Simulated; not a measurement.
# Be: a line through a two-coordinate scan

Aim: follow the energy of Be (P6_3/mmc, No. 194; 2 atoms in the cell) along one coordinate, equal normal strain along x, y and z, with the other held at amplitude of mode 4 (501 cm⁻¹) = −0.134 Å.

The COD cell was measured well above room temperature, so it is larger than a cold one.

Computed with an electronic-structure code (DFT LDA+D3(BJ), scalar-relativistic, plane waves, PAW, unless a step's input says otherwise).

### Step 1. The system as given

Symmetry: P6_3/mmc, No. 194, hexagonal system. The conventional cell has a = 2.178 Å, b = 2.178 Å, c = 3.449 Å, α = 90.00°, β = 90.00°, γ = 120.00°. Be (site symmetry -6m2) has 12 Be at 2.13 to 2.18 Å as nearest neighbours.

As a file:

```xyz
2
Lattice="2.1776 0.0000 0.0000 -1.0888 1.8858 0.0000 0.0000 0.0000 3.4487" Properties=species:S:1:pos:R:3 pbc="T T T"
Be    0.0000    1.2572    0.8622
Be    1.0888    0.6286    2.5865
```

This cell was relaxed beforehand with the same method: volume 7.08 Å³/atom, gap on the mesh none (metal).

### Step 2. What is varied

The energy is mapped over a normal mode and a strain (zone-centre modes of the cell shown) (x along [1 0 0], y along [1 2 0], z along [0 0 1] of the conventional cell).

First coordinate, amplitude of mode 4 (501 cm⁻¹), largest displacement in the unstrained cell: 7 values from −0.134 Å. Second coordinate, equal normal strain along x, y and z: 7 values from −2.50 %.

Nothing else is relaxed (the pattern is fixed in fractional coordinates). Energies count from the relaxed high-symmetry cell. Points are written as (first, second).

The modes come from a phonon run on the reference cell, made beforehand.

The patterns, per unit of each coordinate (Å):

| atom | x1 | y1 | z1 |
| --- | --- | --- | --- |
| Be1 | 1.000 | 0.000 | 0.000 |
| Be2 | -1.000 | 0.000 | 0.000 |

### Step 3. The run at (−0.134 Å, −2.50 %)

Contents of input.yaml:

```yaml
crystal:
  lattice:
    - [2.1231271319, 0.0, 0.0]
    - [-1.061563566, 1.8386820317, 0.0]
    - [0.0, 0.0, 3.3624521741]
  atoms:
    - { symbol: Be, position: [0.2717967451, 0.6666666667, 0.25] }
    - { symbol: Be, position: [0.7282032549, 0.3333333333, 0.75] }
basis:
  ecutwfc: 520.0
kpoints:
  mp_grid: { grid: [24, 24, 14] }
hamiltonian:
  xc: lda
  pseudopotentials: { kind: paw }
  dispersion: d3bj
scf:
  occupations: { method: gaussian, width: 0.15 }
output:
  forces: true
  stress: true
  eigenvalues: true
```

The run is started by

```sh
dft run input.yaml --threads 1 --pin off --max-ram 2048MiB --backend cpu --events-out ev --progress --plain --runs-dir out
```

Log (excerpt; [...] marks lines left out):

```text
Warning: the engine holds no damping parameters fitted to this dispersion correction and functional, so the run takes those fitted to pbe (hamiltonian.dispersion, under Limitations)
Warning: RAYON_NUM_THREADS=1 ignored (pool sized by the plan → 1); use --threads N
[...]
Pseudopotentials: kind: paw
Pseudopotential: Be, paw, valence charge 2, recommended cutoff 420 eV (normal), Be.paw
Functional definition: SPW92
[...]
Crystal: 2 atoms, lattice volume = 13.126 Å³
Basis set: ecut = 520 eV, 325 PW (Γ)
Bands: 6, of which v1, the nominal top of the filled ones, is band 2 counted from 1 (1 counted from 0)
Symmetry: 4 space group operations
Space group: P21/m (ITA 11), of the structure as read, at distance tolerance 2.4e-5 Å
k-points: 2320 of 8064
[...]
SCF iter   1: F=—  HF=-177.045108 eV  |F-HF|=—  |Δ(HF+E_count)|=         —  Δρ=3.06e-3  dr2=7.39e-4  ethr=1.77e-3  ⟨swp⟩=5.3  Hψ=120688  notcnv=0
[...]
SCF iter   6: F=-177.044494 eV  HF=-177.044494 eV  |F-HF|=5.68e-14  |Δ(HF+E_count)|=  1.99e-13  Δρ=5.48e-8  dr2=1.78e-13  ethr=1.81e-12  ⟨swp⟩=1.0  Hψ=35036  notcnv=0
[...]
SCF converged after 6 iterations
Free energy (F): -177.044494 eV
[...]
E sigma→0 (E₀):  -177.043779 eV
Entropy (-TS):   -0.001430 eV (-0.715 meV/atom)
Fermi energy:    9.844329 eV
[...]
--- Forces (eV/Å), atoms counted from 1 ---
  atom   1  Be     1.15801294     0.36960002     0.00000000
  atom   2  Be    -1.15801294    -0.36960002     0.00000000
[...]
--- Stress (GPa, compression-positive) ---
        9.411633      10.972716       0.000000
       10.972716      12.585757       0.000000
        0.000000       0.000000      20.206291
  P = ⅓ Tr σ = 14.0679 GPa (140.679 kbar)
--- Band table (eV; the first three rows and the last of 2320) ---
  k-point 0: bands = ["-2.4409", "4.5114", "11.6167", "27.4158", "29.3978", "29.7233"]
[...]
```

It took 27 s on 1 thread of Arm Neoverse N1, shared host; peak memory 0.6 GiB.

Energy on the map's scale: 194 meV.

### Step 4. Point (−0.134 Å, −1.67 %)

input.yaml, as its differences from that of step 3:

```diff
@@ -2,5 +2,5 @@
   lattice:
-    - [2.1231271319, 0.0, 0.0]
-    - [-1.061563566, 1.8386820317, 0.0]
-    - [0.0, 0.0, 3.3624521741]
+    - [2.1412009321, 0.0, 0.0]
+    - [-1.0706004661, 1.8543344018, 0.0]
+    - [0.0, 0.0, 3.3910761259]
   atoms:
```

The run is started by

```sh
dft run input.yaml --threads 1 --pin off --max-ram 2048MiB --backend cpu --events-out ev --progress --plain --runs-dir out
```

Log (excerpt; [...] marks lines left out):

```text
[...]
SCF converged after 6 iterations
Free energy (F): -177.069335 eV
[...]
E sigma→0 (E₀):  -177.068610 eV
Entropy (-TS):   -0.001450 eV (-0.725 meV/atom)
Fermi energy:    9.580052 eV
[...]
--- Forces (eV/Å), atoms counted from 1 ---
  atom   1  Be     1.12188258     0.35845209     0.00000000
  atom   2  Be    -1.12188258    -0.35845209     0.00000000
[...]
--- Stress (GPa, compression-positive) ---
        5.348864      10.170448       0.000000
       10.170448       8.289277       0.000000
        0.000000       0.000000      15.026571
  P = ⅓ Tr σ = 9.5549 GPa (95.549 kbar)
--- Band table (eV; the first three rows and the last of 2320) ---
  k-point 0: bands = ["-2.5684", "4.3510", "11.2443", "26.8015", "28.7502", "29.0705"]
[...]
```

Run time: 27 s. Hardware: 1 thread of Arm Neoverse N1, shared host; peak memory 0.61 GiB.

Energy on the map's scale: 170 meV.

### Step 5. Grid point (−0.134 Å, −0.83 %)

input.yaml, as its differences from that of step 4:

```diff
@@ -2,5 +2,5 @@
   lattice:
-    - [2.1412009321, 0.0, 0.0]
-    - [-1.0706004661, 1.8543344018, 0.0]
-    - [0.0, 0.0, 3.3910761259]
+    - [2.1594924889, 0.0, 0.0]
+    - [-1.0797462445, 1.8701753547, 0.0]
+    - [0.0, 0.0, 3.4200449447]
   atoms:
```

The run is started by

```sh
dft run input.yaml --threads 1 --pin off --max-ram 2048MiB --backend cpu --events-out ev --progress --plain --runs-dir out
```

Log (excerpt; [...] marks lines left out):

```text
[...]
SCF converged after 6 iterations
Free energy (F): -177.085470 eV
[...]
E sigma→0 (E₀):  -177.084733 eV
Entropy (-TS):   -0.001474 eV (-0.737 meV/atom)
Fermi energy:    9.319880 eV
[...]
--- Forces (eV/Å), atoms counted from 1 ---
  atom   1  Be     1.08607401     0.34739949     0.00000000
  atom   2  Be    -1.08607401    -0.34739949     0.00000000
[...]
--- Stress (GPa, compression-positive) ---
        1.596988       9.404373       0.000000
        9.404373       4.312467       0.000000
        0.000000       0.000000      10.216786
  P = ⅓ Tr σ = 5.3754 GPa (53.754 kbar)
--- Band table (eV; the first three rows and the last of 2320) ---
  k-point 0: bands = ["-2.6914", "4.1931", "10.8786", "26.1961", "28.1119", "28.4271"]
[...]
```

Wall time 28 s (1 thread of Arm Neoverse N1, shared host); peak memory 0.62 GiB.

That is 153 meV from the zero.

### Step 6. Point (−0.134 Å, 0.00 %)

input.yaml, as its differences from that of step 5:

```diff
@@ -2,5 +2,5 @@
   lattice:
-    - [2.1594924889, 0.0, 0.0]
-    - [-1.0797462445, 1.8701753547, 0.0]
-    - [0.0, 0.0, 3.4200449447]
+    - [2.1775662891, 0.0, 0.0]
+    - [-1.0887831446, 1.8858277248, 0.0]
+    - [0.0, 0.0, 3.4486688965]
   atoms:
```

The run is started by

```sh
dft run input.yaml --threads 1 --pin off --max-ram 2048MiB --backend cpu --events-out ev --progress --plain --runs-dir out
```

Log (excerpt; [...] marks lines left out):

```text
[...]
SCF converged after 6 iterations
Free energy (F): -177.093010 eV
[...]
E sigma→0 (E₀):  -177.092259 eV
Entropy (-TS):   -0.001501 eV (-0.751 meV/atom)
Fermi energy:    9.069690 eV
[...]
--- Forces (eV/Å), atoms counted from 1 ---
  atom   1  Be     1.05145223     0.33669497     0.00000000
  atom   2  Be    -1.05145223    -0.33669497     0.00000000
[...]
--- Stress (GPa, compression-positive) ---
       -1.781907       8.689686       0.000000
        8.689686       0.721879       0.000000
        0.000000       0.000000       5.859187
  P = ⅓ Tr σ = 1.5997 GPa (15.997 kbar)
--- Band table (eV; the first three rows and the last of 2320) ---
  k-point 0: bands = ["-2.8073", "4.0414", "10.5278", "25.6136", "27.4975", "27.8076"]
[...]
```

Run time: 28 s. Hardware: 1 thread of Arm Neoverse N1, shared host; peak memory 0.62 GiB.

On the map this point reads 146 meV.

### Step 7. The same system, input altered

input.yaml, as its differences from that of step 6:

```diff
@@ -11,3 +11,3 @@
 kpoints:
-  mp_grid: { grid: [24, 24, 14] }
+  mp_grid: { grid: [24, 24, 14], kspacing: 0.3 }
 hamiltonian:
@@ -18,5 +18,6 @@
   occupations: { method: gaussian, width: 0.15 }
+  max_iter: 50
 output:
   forces: true
+  eigenvalues: true
   stress: true
-  eigenvalues: true
```

The run is started by

```sh
dft run input.yaml --threads 1 --pin off --max-ram 2048MiB --backend cpu --events-out ev --progress --plain --runs-dir out
```

Log:

```text
Error: invalid value for `kpoints.mp_grid.kspacing`: mutually exclusive with `grid` — set one or the other
```

It took 0.09 s on 1 thread of Arm Neoverse N1, shared host; peak memory 0.065 GiB.

### Step 8. What went wrong

The run ended at the input check. It says: «invalid value for `kpoints.mp_grid.kspacing`: mutually exclusive with `grid` — set one or the other»

The suspect setting: kpoints.mp_grid.kspacing is 0.3. The k-point mesh is ill-defined.

The cure: delete kpoints.mp_grid.kspacing.

### Step 9. Grid point (−0.134 Å, 0.83 %)

input.yaml, as its differences from that of step 6:

```diff
@@ -2,5 +2,5 @@
   lattice:
-    - [2.1775662891, 0.0, 0.0]
-    - [-1.0887831446, 1.8858277248, 0.0]
-    - [0.0, 0.0, 3.4486688965]
+    - [2.1956400893, 0.0, 0.0]
+    - [-1.0978200447, 1.9014800949, 0.0]
+    - [0.0, 0.0, 3.4772928483]
   atoms:
```

The run is started by

```sh
dft run input.yaml --threads 1 --pin off --max-ram 2048MiB --backend cpu --events-out ev --progress --plain --runs-dir out
```

Log (excerpt; [...] marks lines left out):

```text
Warning: the engine holds no damping parameters fitted to this dispersion correction and functional, so the run takes those fitted to pbe (hamiltonian.dispersion, under Limitations)
Warning: RAYON_NUM_THREADS=1 ignored (pool sized by the plan → 1); use --threads N
[...]
[... 3 set-up lines as earlier in the session ...]
[...]
Crystal: 2 atoms, lattice volume = 14.518 Å³
Basis set: ecut = 520 eV, 391 PW (Γ)
Bands: 6, of which v1, the nominal top of the filled ones, is band 2 counted from 1 (1 counted from 0)
[... 2 set-up lines as earlier in the session ...]
k-points: 2320 of 8064
[...]
SCF iter   1: F=—  HF=-177.093098 eV  |F-HF|=—  |Δ(HF+E_count)|=         —  Δρ=2.71e-3  dr2=6.67e-4  ethr=1.77e-3  ⟨swp⟩=5.3  Hψ=121023  notcnv=0
[...]
SCF iter   6: F=-177.092663 eV  HF=-177.092663 eV  |F-HF|=8.53e-14  |Δ(HF+E_count)|=  7.36e-12  Δρ=4.95e-8  dr2=1.53e-13  ethr=1.79e-12  ⟨swp⟩=1.0  Hψ=35167  notcnv=0
[...]
SCF converged after 6 iterations
Free energy (F): -177.092663 eV
[...]
E sigma→0 (E₀):  -177.091898 eV
Entropy (-TS):   -0.001531 eV (-0.765 meV/atom)
Fermi energy:    8.826052 eV
[...]
--- Forces (eV/Å), atoms counted from 1 ---
  atom   1  Be     1.01759203     0.32619847     0.00000000
  atom   2  Be    -1.01759203    -0.32619847    -0.00000000
[...]
--- Stress (GPa, compression-positive) ---
       -4.859511       8.014406       0.000000
        8.014406      -2.557459      -0.000000
        0.000000      -0.000000       1.864561
  P = ⅓ Tr σ = -1.8508 GPa (-18.508 kbar)
--- Band table (eV; the first three rows and the last of 2320) ---
  k-point 0: bands = ["-2.9179", "3.8937", "10.1872", "25.0460", "26.8987", "27.2038"]
[...]
```

Run time: 28 s. Hardware: 1 thread of Arm Neoverse N1, shared host; peak memory 0.63 GiB.

That is 146 meV from the zero.

### Step 10. The run at (−0.134 Å, 1.67 %)

input.yaml, as its differences from that of step 9:

```diff
@@ -2,5 +2,5 @@
   lattice:
-    - [2.1956400893, 0.0, 0.0]
-    - [-1.0978200447, 1.9014800949, 0.0]
-    - [0.0, 0.0, 3.4772928483]
+    - [2.2139316461, 0.0, 0.0]
+    - [-1.1069658231, 1.9173210478, 0.0]
+    - [0.0, 0.0, 3.5062616671]
   atoms:
```

The run is started by

```sh
dft run input.yaml --threads 1 --pin off --max-ram 2048MiB --backend cpu --events-out ev --progress --plain --runs-dir out
```

Log (excerpt; [...] marks lines left out):

```text
Warning: the engine holds no damping parameters fitted to this dispersion correction and functional, so the run takes those fitted to pbe (hamiltonian.dispersion, under Limitations)
Warning: RAYON_NUM_THREADS=1 ignored (pool sized by the plan → 1); use --threads N
[...]
[... 3 set-up lines as earlier in the session ...]
[...]
Crystal: 2 atoms, lattice volume = 14.883 Å³
Basis set: ecut = 520 eV, 391 PW (Γ)
Bands: 6, of which v1, the nominal top of the filled ones, is band 2 counted from 1 (1 counted from 0)
[... 1 set-up line as earlier in the session ...]
Space group: P21/m (ITA 11), of the structure as read, at distance tolerance 2.5e-5 Å
k-points: 2320 of 8064
[...]
SCF iter   1: F=—  HF=-177.085126 eV  |F-HF|=—  |Δ(HF+E_count)|=         —  Δρ=2.66e-3  dr2=6.64e-4  ethr=1.77e-3  ⟨swp⟩=5.3  Hψ=121027  notcnv=0
[...]
SCF iter   6: F=-177.084733 eV  HF=-177.084733 eV  |F-HF|=1.14e-13  |Δ(HF+E_count)|=  5.85e-12  Δρ=4.84e-8  dr2=1.44e-13  ethr=1.56e-12  ⟨swp⟩=1.0  Hψ=35643  notcnv=0
the search or the solves at the SCF's close seem to have found levels that the self-consistency loop had missed (the run counts 1). By its estimate they hold under 1e-12 electrons; where the run keeps them, the occupations were computed again with them
[...]
SCF converged after 6 iterations
Free energy (F): -177.084733 eV
[...]
E sigma→0 (E₀):  -177.083952 eV
Entropy (-TS):   -0.001562 eV (-0.781 meV/atom)
Fermi energy:    8.585881 eV
[...]
--- Forces (eV/Å), atoms counted from 1 ---
  atom   1  Be     0.98409813     0.31578488     0.00000000
  atom   2  Be    -0.98409813    -0.31578488    -0.00000000
[...]
--- Stress (GPa, compression-positive) ---
       -7.691103       7.368795       0.000000
        7.368795      -5.583358      -0.000000
        0.000000      -0.000000      -1.836415
  P = ⅓ Tr σ = -5.0370 GPa (-50.370 kbar)
--- Band table (eV; the first three rows and the last of 2320) ---
  k-point 0: bands = ["-3.0246", "3.7483", "9.8524", "24.4864", "26.3081", "26.6083"]
[...]
```

It took 42 s on 1 thread of Arm Neoverse N1, shared host; peak memory 0.65 GiB.

Energy on the map's scale: 154 meV.

### Step 11. Point (−0.134 Å, 2.50 %)

input.yaml, as its differences from that of step 10:

```diff
@@ -2,5 +2,5 @@
   lattice:
-    - [2.2139316461, 0.0, 0.0]
-    - [-1.1069658231, 1.9173210478, 0.0]
-    - [0.0, 0.0, 3.5062616671]
+    - [2.2320054463, 0.0, 0.0]
+    - [-1.1160027232, 1.9329734179, 0.0]
+    - [0.0, 0.0, 3.5348856189]
   atoms:
```

The run is started by

```sh
dft run input.yaml --threads 1 --pin off --max-ram 2048MiB --backend cpu --events-out ev --progress --plain --runs-dir out
```

Log (excerpt; [...] marks lines left out):

```text
[...]
SCF converged after 6 iterations
Free energy (F): -177.069829 eV
[...]
E sigma→0 (E₀):  -177.069032 eV
Entropy (-TS):   -0.001594 eV (-0.797 meV/atom)
Fermi energy:    8.354656 eV
[...]
--- Forces (eV/Å), atoms counted from 1 ---
  atom   1  Be     0.95176061     0.30570227     0.00000000
  atom   2  Be    -0.95176061    -0.30570227    -0.00000000
[...]
--- Stress (GPa, compression-positive) ---
      -10.230980       6.766211       0.000000
        6.766211      -8.305606       0.000000
        0.000000       0.000000      -5.180972
  P = ⅓ Tr σ = -7.9059 GPa (-79.059 kbar)
--- Band table (eV; the first three rows and the last of 2320) ---
  k-point 0: bands = ["-3.1253", "3.6084", "9.5310", "23.9476", "25.7392", "26.0346"]
[...]
```

Wall time 29 s (1 thread of Arm Neoverse N1, shared host); peak memory 0.65 GiB.

Energy on the map's scale: 169 meV.

### Step 12. Results

| equal normal strain along x, y and z (%) | step | energy (meV) | slope (meV per %) | pressure (GPa) | largest force on an atom (eV/Å) |
| --- | --- | --- | --- | --- | --- |
| −2.50 | 3 | 194 | −35.5 | 14.1 | 1.22 |
| −1.67 | 4 | 170 | −24.5 | 9.6 | 1.18 |
| −0.83 | 5 | 153 | −14.0 | 5.4 | 1.14 |
| 0.00 | 6 | 146 | −4.2 | 1.6 | 1.10 |
| 0.83 | 9 | 146 | 5.0 | −1.9 | 1.07 |
| 1.67 | 10 | 154 | 13.8 | −5.0 | 1.03 |
| 2.50 | 11 | 169 | 22.0 | −7.9 | 1.00 |

Energies count from the relaxed high-symmetry cell. Slopes come from the forces (and the stress, where the cell changes), not from differences of energies.

```csv
run,outcome
"step 7, run with kspacing 0.3 (against step 6)",refused
```

The lowest point of the line is at 0.00 %, 146 meV from the zero. A fit to energies and slopes at the lowest point and its two neighbours puts the minimum at 0.373 %, with a curvature of about 11 meV per %². The highest point computed, at −2.50 %, lies 49 meV above the lowest. This is one cut through a surface in two coordinates; the map's lowest point lies off it.
